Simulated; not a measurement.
Run this with the program's Python interface and show what comes out.

Script `cohesive.py`:
```python
"""Cohesive energy of Sr3Zn from free atoms."""

from collections import Counter

import dft as az

PHASES = {
    "Sr3Zn": (
        [(5.479942, 0.0, 0.0), (0.0, 5.479942, 0.0), (0.0, 0.0, 5.479942)],
        [
            ("Sr", (0.5, 0.0, 0.5)),
            ("Sr", (0.5, 0.5, 0.0)),
            ("Sr", (0.0, 0.5, 0.5)),
            ("Zn", (0.0, 0.0, 0.0)),
        ],
    ),
}


def build(vectors, sites):
    crystal = az.Crystal(lattice=az.Lattice.of(vectors))
    for symbol, position in sites:
        crystal = crystal.atom(symbol, position)
    return crystal


def counts(outcome):
    return Counter(site.symbol for site in outcome.lattice.sites)

UNPAIRED = {"Sr": 0, "Zn": 0}  # unpaired electrons of the free atoms


def run_phase(name, crystal):
    calc = (
        crystal.calculation()
        .functional("pbe")
        .basis(460)
        .kpoints(spacing=0.3)
        .occupations("fermi_dirac", width=0.02)
    )
    if name.endswith(" atom"):
        calc = calc.kpoints(1, 1, 1).occupations("fermi_dirac", width=0.01)
        if UNPAIRED[name.split()[0]]:
            calc = calc.spin("collinear")
        return calc.run(threads=1)
    calc = calc.relax(force_tolerance=0.01, max_steps=40, cell=True)
    return calc.run(threads=1)


def main() -> None:
    phases = {name: build(*cell) for name, cell in PHASES.items()}
    # a box with unlike edges lets an open shell break the spherical symmetry
    for element, moment in UNPAIRED.items():
        phases[f"{element} atom"] = az.Lattice.orthorhombic(9.0, 9.5, 10.0).atom(element, (0.5, 0.5, 0.5), moment=moment or None)

    done = {name: run_phase(name, crystal) for name, crystal in phases.items()}

    print({element: round(done[f"{element} atom"].report["magnetization_mub"], 2) for element in UNPAIRED}, "muB on the free atoms")
    solid = done["Sr3Zn"]
    n = counts(solid)
    binding = (sum(k * done[f"{e} atom"].report["energy_sigma0_ev"] for e, k in n.items()) - solid.report["energy_sigma0_ev"]) / sum(n.values())
    print(f"cohesive energy {binding:.3f} eV/atom = {96.4853 * binding:.0f} kJ/mol of atoms (no zero-point energy)")


if __name__ == "__main__":
    main()
```

```console
$ python cohesive.py
{'Sr': 0.0, 'Zn': 0.0} muB on the free atoms
cohesive energy 1.329 eV/atom = 128 kJ/mol of atoms (no zero-point energy)
```

For the metals among these phases the mesh is modest: differences between phases can be off by up to 40 meV an atom. The cells come from databases of deposited and of computed structures, and not all need be stable phases. Free atoms in a box carry small image and symmetry errors, and spin-orbit coupling is left out. Timing: 10 s on 1 thread of Arm Neoverse V2, on a shared host, peak memory 0.6 GiB.

(Lines on the test bed's own set-up are left out of the output.)
